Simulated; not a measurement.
Program: an electronic-structure code.

Input:

```yaml
accuracy: low
crystal:
  lattice:
    - [6.165006, -3.201645, 0.0]
    - [6.165006, 3.201645, 0.0]
    - [-2.528038, 0.0, 12.192482]
  atoms:
    - { symbol: Rb, position: [0.106611, 0.893389, 0.75] }
    - { symbol: Rb, position: [0.893389, 0.106611, 0.25] }
    - { symbol: Nb, position: [0.5, 0.0, 0.5] }
    - { symbol: Nb, position: [0.0, 0.5, 0.0] }
    - { symbol: Cl, position: [0.5251434, 0.3159225, 0.6054953] }
    - { symbol: Cl, position: [0.4748566, 0.6840775, 0.3945047] }
    - { symbol: Cl, position: [0.6840775, 0.4748566, 0.8945047] }
    - { symbol: Cl, position: [0.3159225, 0.5251434, 0.1054953] }
    - { symbol: Cl, position: [0.6286924, 0.7995352, 0.6647336] }
    - { symbol: Cl, position: [0.3713076, 0.2004648, 0.3352664] }
    - { symbol: Cl, position: [0.2004648, 0.3713076, 0.8352664] }
    - { symbol: Cl, position: [0.7995352, 0.6286924, 0.1647336] }
    - { symbol: Cl, position: [0.2057695, 0.0915052, 0.0365756] }
    - { symbol: Cl, position: [0.7942305, 0.9084948, 0.9634244] }
    - { symbol: Cl, position: [0.9084948, 0.7942305, 0.4634244] }
    - { symbol: Cl, position: [0.0915052, 0.2057695, 0.5365756] }
basis:
  ecutwfc: 420.0
kpoints:
  mp_grid: { grid: [2, 2, 1] }
hamiltonian:
  xc: pbe
scf:
  occupations: { method: fermi_dirac, width: 0.05 }
  lower_state_search: "off"
md:
  timestep: 3.0
  n_steps: 400
  ensemble: npt_langevin
  temperature: 1200.0
  initial_velocities: maxwell_boltzmann
  seed: 431500
  friction: 0.01
  pressure: 10.0
  fix_cell: [angles]
```

Command:

```bash
$ dft run input.yaml --threads 1 --pin off --max-ram 3072MiB --backend cpu --events-out ev --progress --plain --runs-dir out
```

Question: What happens?

Answer: The program refused the input.

```
Error: invalid value for `md.fix_cell`: [angles] moves the lengths of a cell of three orthogonal vectors, or of a hexagonal pair and its axis, to one part in 10,000 — type the conventional cell (crystal.reduce_to_primitive: false), its vectors to more digits where they are rounded, or move the angles too (md.fix_cell: [])
```

Run time: the PBE dynamics run behind this (16 atoms in its input) lasted 0.07 s of wall time on one thread of Arm Neoverse V1. The host was shared, so the time is rough. The program was a development build.
